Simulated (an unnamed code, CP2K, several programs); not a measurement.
Energy against volume for CaTiN2 (from a published structure), at fixed shape and fractional coordinates, computed by several methods (PBE and r2SCAN, where shown, with plane waves in the unnamed code); the cell shown is that of r2SCAN. With free coordinates or axes held, a curve is too stiff, and on another method's shape its minimum isn't the method's own volume. Space group Pmmn (No. 59), orthorhombic; conventional cell a = 3.637 Å, b = 3.902 Å, c = 7.530 Å, 13.36 Å³ an atom. Ca is surrounded by 5 N at 2.37–2.67 Å; Ti is surrounded by 5 N at 1.83–2.02 Å and 4 Ti at 3.01 Å; N is surrounded by 4 Ti at 2.02 Å; N is surrounded by 1 Ti at 1.83 Å and 5 Ca at 2.37–2.67 Å. No spin polarisation; the structure comes from an open crystallographic database, the properties from the calculation. Energies count from each curve's lowest point; fits are third-order Birch-Murnaghan.

```xyz
8
Lattice="3.6369 0.0000 0.0000 0.0000 3.9021 0.0000 0.0000 0.0000 7.5297" Properties=species:S:1:pos:R:3 pbc="T T T"
Ca    0.0000    1.9511    6.3981
Ca    1.8185    0.0000    1.1317
Ti    0.0000    1.9511    3.0678
Ti    1.8185    0.0000    4.4619
N     1.8185    1.9511    3.9473
N     0.0000    0.0000    3.5824
N     0.0000    1.9511    1.2335
N     1.8185    0.0000    6.2962
```

PBE/SZV (CP2K), on the shape of the cell shown:
```tsv
V (Å³/atom)	E (meV/atom)
11.755	236.41
12.556	90.03
13.357	17.97
14.159	0.00
14.960	21.96
```
V₀ = 14.08 Å³ an atom and B₀ = 143 GPa.

light PBE (260 eV, its own mesh), on the shape of the cell shown:
```csv
V (Å³/atom),E (meV/atom)
12.289,53.06
12.823,29.83
13.357,0.00
13.892,19.29
14.426,38.47
14.960,84.29
```
The points scatter about a smooth fit, as a low cutoff and a light mesh can make them, so no fit is quoted.

**Question.** r2SCAN, on the shape of its own relaxed cell, gives
```csv
V (Å³/atom),E (meV/atom)
12.556,26.95
12.957,6.41
13.357,0.00
13.758,5.76
14.159,22.00
```
What equilibrium volume and bulk modulus follow?

**Answer.** V₀ = 13.36 Å³ an atom and B₀ = 162 GPa.

PBE, on the shape of its own relaxed cell:
```tsv
V (Å³/atom)	E (meV/atom)
12.741	25.40
13.148	6.06
13.555	0.00
13.961	5.44
14.368	20.73
```
V₀ = 13.56 Å³ an atom and B₀ = 150 GPa.

PBE/DZVP (CP2K), on the shape of the cell shown:

| V (Å³/atom) | E (meV/atom) |
| --- | --- |
| 11.755 | 149.27 |
| 12.556 | 41.74 |
| 13.357 | 0.00 |
| 14.159 | 6.90 |
| 14.960 | 50.25 |

V₀ = 13.62 Å³ an atom and B₀ = 149 GPa.

Wall times with 8 atoms in the input, where recorded: PBE single point in the unnamed code (10 runs), 0.87 to 6.3 s each; r2SCAN single point in the unnamed code (5 runs), 13 to 15 s each. They ran on 2 threads of Arm Neoverse V2. The times give a sense of scale, and aren't a controlled comparison. The hosts were shared, and the unnamed code was a development build.
